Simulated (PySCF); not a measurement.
# Solver options tried on TaO3⁻

Do solver options change the result for TaO3⁻, or only the number of cycles?

The runs use PySCF 2.14.0; each script names its method and basis.

4 further runs of the same task are left out: 1 for a known fault of the program, 3 that didn't finish.

### Step 1. Starting geometry

TaO3⁻: 4 atoms, charge -1, spin multiplicity 1.

Bond lengths: Ta1–O2 1.816 Å, Ta1–O3 1.816 Å, Ta1–O4 1.816 Å. Angles: O2–Ta1–O3 108.9°, O2–Ta1–O4 108.9°, O3–Ta1–O4 108.9°.

As a file:

```
Ta    0.00000    0.00000   -0.13140
O     1.70570    0.00000    0.49080
O    -0.85290    1.47720    0.49080
O    -0.85290   -1.47720    0.49080
```

### Step 2. Base script

The input, input.py:

```python
from pyscf import gto, scf

mol = gto.M(
    atom='Ta 0 0 -0.1314; O 1.7057 0 0.4908; O -0.8529 1.4772 0.4908; O -0.8529 -1.4772 0.4908',
    basis='sbkjc',
    ecp={'Ta': 'sbkjc', 'O': 'sbkjc'},
    charge=-1,
    spin=0,
    verbose=4,
)
mf = scf.RHF(mol)
mf.kernel()
mf.dip_moment()
print('orbital energies (hartree):', mf.mo_energy[..., max(0, mol.nelec[1]-3):mol.nelec[0]+3].round(4))
```

Started as:

```
$ OMP_NUM_THREADS=1 python input.py
```

The log of this run is left out.

It gives: E(SCF) = -104.272499 Eh, 13 cycles.

The dipole of an ion depends on the origin.

### Step 3. Smearing width 0.005 hartree

Run 1 changes smearing width: none → 0.005 hartree.

input.py: that of step 2 with these lines changed.

```diff
@@ -11,2 +11,3 @@
 mf = scf.RHF(mol)
+mf = scf.addons.smearing_(mf, sigma=0.005, method='fermi')
 mf.kernel()
```

Started as:

```
$ OMP_NUM_THREADS=1 python input.py
```

Output:

```text
PySCF version 2.14.0

[INPUT] verbose = 4
[INPUT] num. atoms = 4
[INPUT] num. electrons = 32
[INPUT] charge = -1
[INPUT] spin (= nelec alpha-beta = 2S) = 0
[INPUT] symmetry False subgroup None
[INPUT] Mole.unit = angstrom
[INPUT] Symbol           X                Y                Z      unit          X                Y                Z       unit  Magmom
[INPUT]  1 Ta     0.000000000000   0.000000000000  -0.131400000000 AA    0.000000000000   0.000000000000  -0.248310012768 Bohr   0.0
[INPUT]  2 O      1.705700000000   0.000000000000   0.490800000000 AA    3.223305850671   0.000000000000   0.927477581937 Bohr   0.0
[INPUT]  3 O     -0.852900000000   1.477200000000   0.490800000000 AA   -1.611747411642   2.791503431208   0.927477581937 Bohr   0.0
[INPUT]  4 O     -0.852900000000  -1.477200000000   0.490800000000 AA   -1.611747411642  -2.791503431208   0.927477581937 Bohr   0.0

nuclear repulsion = 87.5438397551965
number of shells = 23
number of NR pGTOs = 101
number of NR cGTOs = 55
basis = sbkjc
ecp = {'Ta': 'sbkjc', 'O': 'sbkjc'}

******** <class 'pyscf.scf.smearing.SmearingRHF'> ********
method = SmearingRHF
initial guess = minao
damping factor = 0
level_shift factor = 0
DIIS = <class 'pyscf.scf.diis.CDIIS'>
diis_start_cycle = 1
diis_space = 8
diis_damp = 0
SCF conv_tol = 1e-09
SCF conv_tol_grad = None
SCF max_cycles = 50
direct_scf = True
direct_scf_tol = 1e-13
Set gradient conv threshold to 3.16228e-05
Initial guess from minao.
init E= -101.664402935104
    sigma = 0.005  Optimized mu = -0.00248303537106  entropy = 0.00752602658733
    Total E(T) = -103.943875365845  Free energy = -103.943912995978  E0 = -103.943894180911
cycle= 1 E= -103.943875365845  delta_E= -2.28  |g|= 0.895  |ddm|=  4.6
    sigma = 0.005  Optimized mu = -0.170134892012  entropy = 5.06458540249e-09
    Total E(T) = -104.172701279238  Free energy = -104.172701279263  E0 = -104.17270127925
cycle= 2 E= -104.172701279238  delta_E= -0.229  |g|= 0.563  |ddm|=  2.2
    sigma = 0.005  Optimized mu = -0.0702795510723  entropy = 9.4601077514e-14
    Total E(T) = -104.252101055638  Free energy = -104.252101055638  E0 = -104.252101055638
cycle= 3 E= -104.252101055638  delta_E= -0.0794  |g|= 0.18  |ddm|= 0.809
    sigma = 0.005  Optimized mu = -0.0557613921723  entropy = 3.80611644197e-12
    Total E(T) = -104.270855300642  Free energy = -104.270855300642  E0 = -104.270855300642
cycle= 4 E= -104.270855300642  delta_E= -0.0188  |g|= 0.0181  |ddm|= 0.224
    sigma = 0.005  Optimized mu = -0.0573293288413  entropy = 1.92110479522e-12
    Total E(T) = -104.272089407806  Free energy = -104.272089407806  E0 = -104.272089407806
cycle= 5 E= -104.272089407806  delta_E= -0.00123  |g|= 0.00747  |ddm|= 0.101
    sigma = 0.005  Optimized mu = -0.0583063678369  entropy = 1.63373567124e-12
    Total E(T) = -104.272449818309  Free energy = -104.272449818309  E0 = -104.272449818309
cycle= 6 E= -104.272449818309  delta_E= -0.00036  |g|= 0.00408  |ddm|= 0.0613
    sigma = 0.005  Optimized mu = -0.0583210404185  entropy = 1.32411059295e-12
    Total E(T) = -104.272495758128  Free energy = -104.272495758128  E0 = -104.272495758128
cycle= 7 E= -104.272495758128  delta_E= -4.59e-05  |g|= 0.000863  |ddm|= 0.0258
    sigma = 0.005  Optimized mu = -0.0580102044347  entropy = 1.29603113974e-12
    Total E(T) = -104.272498583531  Free energy = -104.272498583531  E0 = -104.272498583531
cycle= 8 E= -104.272498583531  delta_E= -2.83e-06  |g|= 0.000298  |ddm|= 0.00548
    sigma = 0.005  Optimized mu = -0.0581335074723  entropy = 1.29657465218e-12
    Total E(T) = -104.272499125154  Free energy = -104.272499125154  E0 = -104.272499125154
cycle= 9 E= -104.272499125154  delta_E= -5.42e-07  |g|= 0.000155  |ddm|= 0.00218
    sigma = 0.005  Optimized mu = -0.0580632712926  entropy = 1.28839072316e-12
    Total E(T) = -104.272499174308  Free energy = -104.272499174308  E0 = -104.272499174308
cycle= 10 E= -104.272499174308  delta_E= -4.92e-08  |g|= 0.000145  |ddm|= 0.000671
    sigma = 0.005  Optimized mu = -0.05804740306  entropy = 1.29021804009e-12
    Total E(T) = -104.272499181432  Free energy = -104.272499181432  E0 = -104.272499181432
cycle= 11 E= -104.272499181432  delta_E= -7.12e-09  |g|= 4.26e-05  |ddm|= 0.000187
    sigma = 0.005  Optimized mu = -0.0580662829821  entropy = 1.28818448954e-12
    Total E(T) = -104.272499183217  Free energy = -104.272499183217  E0 = -104.272499183217
cycle= 12 E= -104.272499183217  delta_E= -1.78e-09  |g|= 8.48e-06  |ddm|= 0.000117
    sigma = 0.005  Optimized mu = -0.0580623593392  entropy = 1.28862214149e-12
    Total E(T) = -104.272499183454  Free energy = -104.272499183454  E0 = -104.272499183454
cycle= 13 E= -104.272499183454  delta_E= -2.38e-10  |g|= 3.4e-06  |ddm|= 4.71e-05
    sigma = 0.005  Optimized mu = -0.0580641736761  entropy = 1.28848035943e-12
    Total E(T) = -104.272499183476  Free energy = -104.272499183476  E0 = -104.272499183476
Extra cycle  E= -104.272499183476  delta_E= -2.14e-11  |g|= 2.52e-06  |ddm|= 9.49e-06
converged SCF energy = -104.272499183476

WARN: System has nonzero charge -1; the dipole moment is origin-dependent.
Location of origin: [0. 0. 0.]

Dipole moment(X, Y, Z, Debye):  0.00058,  0.00000, -8.48097
orbital energies (hartree): [-0.2299 -0.2299 -0.2214  0.103   0.2173  0.2174]
```

It took 1.6 s on 1 thread of Arm Neoverse N1, shared host.

Result: E(SCF) = -104.272499 Eh (no change), 13 cycles.

The energy is that at the smeared occupations, without the entropy term.

### Step 4. Initial guess sap

Run 2 changes initial guess: minao → sap.

input.py: that of step 2 with these lines changed.

```diff
@@ -11,2 +11,3 @@
 mf = scf.RHF(mol)
+mf.init_guess = 'sap'
 mf.kernel()
```

Started as:

```
$ OMP_NUM_THREADS=1 python input.py
```

Output, shortened:

```text
[lines on the frontier levels of each cycle are left out]
[... 22 set-up lines left out, the same as in an earlier log ...]
******** <class 'pyscf.scf.hf.RHF'> ********
method = RHF
initial guess = sap
[... 12 set-up lines left out, the same as in an earlier log ...]
Initial guess from superposition of atomic potentials (doi:10.1021/acs.jctc.8b01089)
This is the Gaussian fit version as described in doi:10.1063/5.0004046.
Found SAP basis sapgrasplarge
[... 1 set-up line left out, the same as in an earlier log ...]
WARN: SAP basis coefficients must be equal or closeto total electronic charge: -97.0 !≃ 32
Check fails with value 65.0
[... 1 set-up line left out, the same as in an earlier log ...]
[... 1 set-up line left out, the same as in an earlier log ...]
init E= -9.85225846246105
cycle= 1 E= -87.3044192583845  delta_E= -77.5  |g|= 4.46  |ddm|= 73.6
cycle= 2 E= -65.5733870741704  delta_E= 21.7  |g|= 5.64  |ddm|=   20
cycle= 3 E= -102.790321434846  delta_E= -37.2  |g|= 2.21  |ddm|= 18.9
cycle= 4 E= -103.346384629259  delta_E= -0.556  |g|= 1.95  |ddm|= 3.25
cycle= 5 E= -104.231828070362  delta_E= -0.885  |g|= 0.28  |ddm|= 1.34
cycle= 6 E= -104.259756706132  delta_E= -0.0279  |g|= 0.15  |ddm|= 0.36
cycle= 7 E= -104.268397835044  delta_E= -0.00864  |g|= 0.0463  |ddm|= 0.161
cycle= 8 E= -104.271453450523  delta_E= -0.00306  |g|= 0.0253  |ddm|= 0.125
cycle= 9 E= -104.272411141435  delta_E= -0.000958  |g|= 0.00689  |ddm|= 0.093
cycle= 10 E= -104.272484746602  delta_E= -7.36e-05  |g|= 0.00279  |ddm|= 0.0246
cycle= 11 E= -104.272497734509  delta_E= -1.3e-05  |g|= 0.000945  |ddm|= 0.0108
cycle= 12 E= -104.27249907567  delta_E= -1.34e-06  |g|= 0.000239  |ddm|= 0.00421
cycle= 13 E= -104.272499169451  delta_E= -9.38e-08  |g|= 9.14e-05  |ddm|= 0.000926
cycle= 14 E= -104.272499180648  delta_E= -1.12e-08  |g|= 4.72e-05  |ddm|= 0.000275
cycle= 15 E= -104.272499182503  delta_E= -1.85e-09  |g|= 2.61e-05  |ddm|= 0.000103
cycle= 16 E= -104.272499183316  delta_E= -8.13e-10  |g|= 1.09e-05  |ddm|= 7.72e-05
Extra cycle  E= -104.272499183411  delta_E= -9.49e-11  |g|= 7.94e-06  |ddm|= 2.25e-05
converged SCF energy = -104.272499183411

WARN: System has nonzero charge -1; the dipole moment is origin-dependent.
Location of origin: [0. 0. 0.]

Dipole moment(X, Y, Z, Debye):  0.00055,  0.00000, -8.48102
orbital energies (hartree): [-0.2299 -0.2299 -0.2214  0.103   0.2174  0.2174]
```

It took 1.7 s on 1 thread of Arm Neoverse N1, shared host.

Outcome: E(SCF) = -104.272499 Eh (no change), 16 cycles.

### Step 5. All runs together

| run | E(SCF) (hartree) | from base (eV) | cycles | gap (eV) |
| --- | --- | --- | --- | --- |
| base | -104.272499 | 0 | 13 | 8.83 |
| smearing width 0.005 hartree | -104.272499 | 0.0000 | 13 | n/a |
| initial guess sap | -104.272499 | 0.0000 | 16 | 8.83 |

Wall time on 1 thread of Arm Neoverse N1, shared host, start-up included: base 1.5 s; smearing width 0.005 hartree 1.6 s; initial guess sap 1.7 s.

Distance from each run's final energy (log10 hartree) by cycle:

```csv
run,cycle 1,cycle 2,cycle 3,cycle 5,cycle 8,cycle 12
base,-0.5,-1.0,-1.7,-3.4,-6.2,-9.6
smearing width 0.005 hartree,-0.5,-1.0,-1.7,-3.4,-6.2,-9.6
initial guess sap,1.2,1.6,0.2,-1.4,-3.0,-7.0
```

No change of the SCF energy comes from smearing width 0.005 hartree or initial guess sap. The base needs 13 cycles and the run with initial guess sap needs 16.
